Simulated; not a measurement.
# Ti: response to strain

Ti is deformed so: equal xy, yz and zx engineering shear strains of -2 %. What stress and forces result, by LAPW, PAW and all-electron datasets made for the crystal?

Program: an electronic-structure code. Level of theory: DFT PBEsol, scalar-relativistic. These are calculated values, not measurements.

**1. Starting point**

Symmetry: P6_3/mmc, No. 194, hexagonal system. Conventional cell: a = 2.950 Å, b = 2.950 Å, c = 4.686 Å, α = 90.00°, β = 90.00°, γ = 120.00°. Around Ti (site symmetry -6m2) lie 12 Ti at 2.90 to 2.95 Å.

Coordinates:

```xyz
2
Lattice="2.9500 0.0000 0.0000 -1.4750 2.5548 0.0000 0.0000 0.0000 4.6860" Properties=species:S:1:pos:R:3 pbc="T T T"
Ti    0.0000    1.7032    1.1715
Ti    1.4750    0.8516    3.5145
```

Atoms are numbered in the order of the input: Ti1, Ti2.

**2. After the deformation**

Space group P6_3/mmc before, P-1 after.

**3. All-electron LAPW**

The input, input.yaml:

```yaml
crystal:
  lattice:
    - [2.9499978604, -0.0294999786, -0.0294999786]
    - [-1.5005466611, 2.5695230775, -0.0107977416]
    - [-0.04686, -0.04686, 4.686]
  atoms:
    - { symbol: Ti, position: [0.3333333333, 0.6666666667, 0.25] }
    - { symbol: Ti, position: [0.6666666667, 0.3333333333, 0.75] }
kpoints:
  mp_grid: { grid: [14, 14, 8] }
  band_path:
    path:
      - [0.0, 0.0, 0.0]
      - [0.0, 0.0, 0.5]
      - [-0.5, 0.5, 0.0]
      - [0.0, 0.0, 0.0]
      - [0.0, -0.5, 0.0]
      - [-0.5, 0.0, 0.5]
      - [0.0, 0.0, 0.0]
      - [-0.5, 0.0, 0.0]
      - [0.0, -0.5, 0.5]
    npoints: 5
scf:
  occupations: { method: fermi_dirac, width: 0.05 }
hamiltonian:
  xc: pbesol
  pseudopotentials: { kind: all_electron, lapw: { basis_error: 0.00025 } }
output:
  forces: true
  stress: true
  eigenvalues: true
```

Run with:

```bash
> dft run input.yaml --threads 1 --pin off --max-ram 3072MiB --backend cpu --events-out ev --progress --plain --runs-dir out
```

The program printed, cut to the lines that bear on the results:

```text
LAPW: plane waves up to 8.284 Å⁻¹, error target 2.5e-4 eV per atom; small_component_spin mean_spin; Ti in spheres of 1.425 Å, 12 of its electrons in bands, Dirac shells []
[...]
Pseudopotentials: kind: all_electron
Pseudopotential: Ti, LAPW, valence charge 12, Koelling and Harmon's equation, gaussian nucleus
Functional definition: PBEsol
[...]
Crystal: 2 atoms, lattice volume = 35.306 Å³
Basis set: ecut = 261.44627849968185 eV, 319 PW (Γ), exchange–correlation at level 2
Bands: 16, of which v1, the nominal top of the filled ones, is band 12 counted from 1 (11 counted from 0)
Symmetry: 2 space group operations
Space group: P-1 (ITA 2), of the structure as read, at distance tolerance 3.3e-5 Å
k-points: 788 of 1568
[...]
SCF iter   1: F=—  HF=-46415.524624 eV  |F-HF|=—  |Δ(HF+E_count)|=         —  Δρ=2.70e-2  dr2=1.94e-1  ethr=8.00e-4  ⟨swp⟩=2.6  Hψ=89346  notcnv=0
[...]
the basis was enlarged: its passes take 678.8 KiB over the memory plan, 1 of 1 planned eigensolver slots
[...]
SCF iter   7: F=-46415.111372 eV  HF=-46415.111372 eV  |F-HF|=6.35e-8  |Δ(HF+E_count)|=   9.75e-8  Δρ=6.53e-6  dr2=6.84e-8  ethr=6.77e-10  ⟨swp⟩=3.0  Hψ=43840  notcnv=0
[...]
NSCF: frozen V_eff on 41 k-points
SCF converged after 7 iterations
Free energy (F): -46415.111372 eV
[...]
E sigma→0 (E₀):  -46415.102668 eV
Entropy (-TS):   -0.017409 eV (-8.705 meV/atom)
Fermi energy:    13.402645 eV
[...]
--- Forces (eV/Å), atoms counted from 1 ---
  atom   1  Ti     0.05079638     0.00111003     0.00597661
  atom   2  Ti    -0.05079638    -0.00111003    -0.00597661
[...]
--- Stress (GPa, compression-positive) ---
       -5.673722       1.294047       0.864803
        1.294047      -5.666808       0.859173
        0.864803       0.859173      -6.190614
  P = ⅓ Tr σ = -5.8437 GPa (-58.437 kbar)
--- Band table (eV; the first three rows and the last of 788) ---
  k-point 0: bands = ["-43.2040", "-43.0728", "-19.8957", "-19.2831", "-19.2640", "-19.2142", "-19.1870", "-19.1646", "7.2518", "10.7557", "14.0557", "14.1144", "14.2598", "14.3039", "14.5572", "14.7654"]
[...]
```

Wall time 74 s (1 thread of Intel Xeon 6975P-C (Granite Rapids), shared host); peak memory 1.4 GiB.

Result: pressure -5.84 GPa; no gap; largest force 0.051 eV/Å.

**4. PAW with frozen cores**

The input, input.yaml:

```yaml
crystal:
  lattice:
    - [2.9499978604, -0.0294999786, -0.0294999786]
    - [-1.5005466611, 2.5695230775, -0.0107977416]
    - [-0.04686, -0.04686, 4.686]
  atoms:
    - { symbol: Ti, position: [0.3333333333, 0.6666666667, 0.25] }
    - { symbol: Ti, position: [0.6666666667, 0.3333333333, 0.75] }
kpoints:
  mp_grid: { grid: [14, 14, 8] }
scf:
  occupations: { method: fermi_dirac, width: 0.05 }
hamiltonian:
  xc: pbesol
  pseudopotentials: { kind: paw }
output:
  forces: true
  stress: true
  eigenvalues: true
  efg: { contact_densities: true }
```

Run with:

```bash
> dft run input.yaml --threads 1 --pin off --max-ram 3072MiB --backend cpu --events-out ev --progress --plain --runs-dir out
```

The program printed, cut to the lines that bear on the results:

```text
[...]
Pseudopotentials: kind: paw
Pseudopotential: Ti, paw, valence charge 12, recommended cutoff 420 eV (normal)
[... 1 set-up line as earlier in the session ...]
[...]
Crystal: 2 atoms, lattice volume = 35.306 Å³
Basis set: ecut = 420 eV, 679 PW (Γ), exchange–correlation on 40×40×64 points (8 copies of the dense FFT grid, shifted against one another)
Bands: 16, of which v1, the nominal top of the filled ones, is band 12 counted from 1 (11 counted from 0)
[... 2 set-up lines as earlier in the session ...]
k-points: 788 of 1568
[...]
SCF iter   1: F=—  HF=-4947.765763 eV  |F-HF|=—  |Δ(HF+E_count)|=         —  Δρ=8.21e-3  dr2=1.81e-2  ethr=1.77e-3  ⟨swp⟩=4.1  Hψ=51645  notcnv=0
[...]
  atom   1  Ti     0.05082751     0.00111396     0.00638070
  atom   2  Ti    -0.05082751    -0.00111396    -0.00638070
[...]
--- Stress (GPa, compression-positive) ---
       -5.664213       1.293095       0.864053
        1.293095      -5.657132       0.858425
        0.864053       0.858424      -6.181967
  P = ⅓ Tr σ = -5.8344 GPa (-58.344 kbar)
--- PAW observables at the nuclei: V_zz in 10²¹ V/m², potentials from the cell's mean, atoms counted from 1 ---
  atom   1  Ti V_zz =    +1.846820   η = 0.0453   by run symmetry: allowed
            electrostatic potential = -2530.666997 V   contact ρ = 56645.122547 e/Å³
  atom   2  Ti V_zz =    +1.846820   η = 0.0453   by run symmetry: allowed
            electrostatic potential = -2530.666997 V   contact ρ = 56645.122547 e/Å³
--- Band table (eV; the first three rows and the last of 788) ---
  k-point 0: bands = ["-43.6106", "-43.4796", "-20.3023", "-19.6882", "-19.6690", "-19.6205", "-19.5921", "-19.5696", "6.8451", "10.3493", "13.6492", "13.7068", "13.8526", "13.8973", "14.1508", "14.3590"]
[...]
```

It took 12 s on 1 thread of Intel Xeon 6975P-C (Granite Rapids), shared host; peak memory 0.71 GiB.

Read from it: pressure -5.83 GPa; no gap; largest force 0.051 eV/Å; Vzz Ti1 1.85 (η = 0.05) (10²¹ V/m²).

**5. All-electron PAW on datasets made for the crystal**

Edit input.yaml of step 4 so:

```diff
@@ -14,3 +14,3 @@
   xc: pbesol
-  pseudopotentials: { kind: paw }
+  pseudopotentials: { kind: all_electron, datasets: crystal }
 output:
```

Run with:

```bash
> dft run input.yaml --threads 1 --pin off --max-ram 3072MiB --backend cpu --events-out ev --progress --plain --runs-dir out
```

The program printed, cut to the lines that bear on the results:

```text
[...]
band count auto-derived: 13 (N_el = 8.0; filled up to band 4; 8 by the electrons, moments and atoms)
[...]
[... 1 set-up line as earlier in the session ...]
Pseudopotential: Ti, paw, valence charge 12, recommended cutoff 260 eV (normal), Koelling and Harmon's equation, gaussian nucleus
[... 1 set-up line as earlier in the session ...]
[...]
Crystal: 2 atoms, lattice volume = 35.306 Å³
Basis set: ecut = 260 eV, 317 PW (Γ), exchange–correlation on 32×32×50 points (8 copies of the dense FFT grid, shifted against one another)
Bands: 13, of which v1, the nominal top of the filled ones, is band 4 counted from 1 (3 counted from 0)
[... 2 set-up lines as earlier in the session ...]
k-points: 788 of 1568
[...]
SCF iter   1: F=—  HF=-46415.635587 eV  |F-HF|=—  |Δ(HF+E_count)|=         —  Δρ=6.59e-2  dr2=1.58e0  ethr=1.99e-2  ⟨swp⟩=2.0  Hψ=64100  notcnv=0
[...]
  atom   1  Ti     0.05083008     0.00111938     0.00670551
  atom   2  Ti    -0.05083008    -0.00111938    -0.00670551
[...]
--- Stress (GPa, compression-positive) ---
       -5.673513       1.294266       0.864936
        1.294266      -5.666564       0.859309
        0.864936       0.859309      -6.190128
  P = ⅓ Tr σ = -5.8434 GPa (-58.434 kbar)
  It holds what live shells' own plane waves past their cutoff add
--- PAW observables at the nuclei: V_zz in 10²¹ V/m², potentials from the cell's mean, atoms counted from 1 ---
  atom   1  Ti V_zz =    +1.819944   η = 0.0355   by run symmetry: allowed
            electrostatic potential = -2529.228622 V   contact ρ = 56692.032304 e/Å³
  atom   2  Ti V_zz =    +1.819944   η = 0.0355   by run symmetry: allowed
            electrostatic potential = -2529.228622 V   contact ρ = 56692.032304 e/Å³
--- Band table (eV; the first three rows and the last of 788) ---
  k-point 0: bands = ["7.2519", "10.7557", "14.0557", "14.1144", "14.2598", "14.3039", "14.5572", "14.7654", "14.9926", "15.0653", "16.4902"]
[...]
```

It took 31 s on 1 thread of Intel Xeon 6975P-C (Granite Rapids), shared host; peak memory 1.1 GiB.

Read from it: pressure -5.84 GPa; no gap; largest force 0.051 eV/Å; Vzz Ti1 1.82 (η = 0.04) (10²¹ V/m²).

**6. Side by side**

Stress (GPa, compression positive):

```tsv
method	xx	yy	zz	yz	xz	xy
LAPW	-5.67	-5.67	-6.19	0.86	0.86	1.29
PAW	-5.66	-5.66	-6.18	0.86	0.86	1.29
crystal datasets	-5.67	-5.67	-6.19	0.86	0.86	1.29
```

Forces (eV/Å):

```tsv
atom	LAPW x	LAPW y	LAPW z	PAW x	PAW y	PAW z	crystal datasets x	crystal datasets y	crystal datasets z
Ti1	0.051	0.001	0.006	0.051	0.001	0.006	0.051	0.001	0.007
Ti2	-0.051	-0.001	-0.006	-0.051	-0.001	-0.006	-0.051	-0.001	-0.007
```

| method | pressure (GPa) | largest force (eV/Å) | Vzz Ti1 (10²¹ V/m²) | SCF cycles, all passes |
| --- | --- | --- | --- | --- |
| LAPW | -5.84 | 0.051 | – | 7 |
| PAW | -5.83 | 0.051 | 1.85 | 6 |
| crystal datasets | -5.84 | 0.051 | 1.82 | 8 |

**7. Results**

| quantity | value |
| --- | --- |
| pressure | LAPW -5.84, PAW -5.83, crystal datasets -5.84 GPa |
| largest shear or deviatoric stress (LAPW) | 1.29 GPa |

The largest part of the stress beyond the pressure is 1.29 GPa in size, in the xy component; the atoms are carried along and not relaxed. No run of the undeformed cell stands beside it, so the pressure holds what the given cell had before the change. PAW: stress within 0.01 GPa of LAPW, forces within 1 meV/Å. Crystal datasets: stress within 0.01 GPa of LAPW, forces within 1 meV/Å.
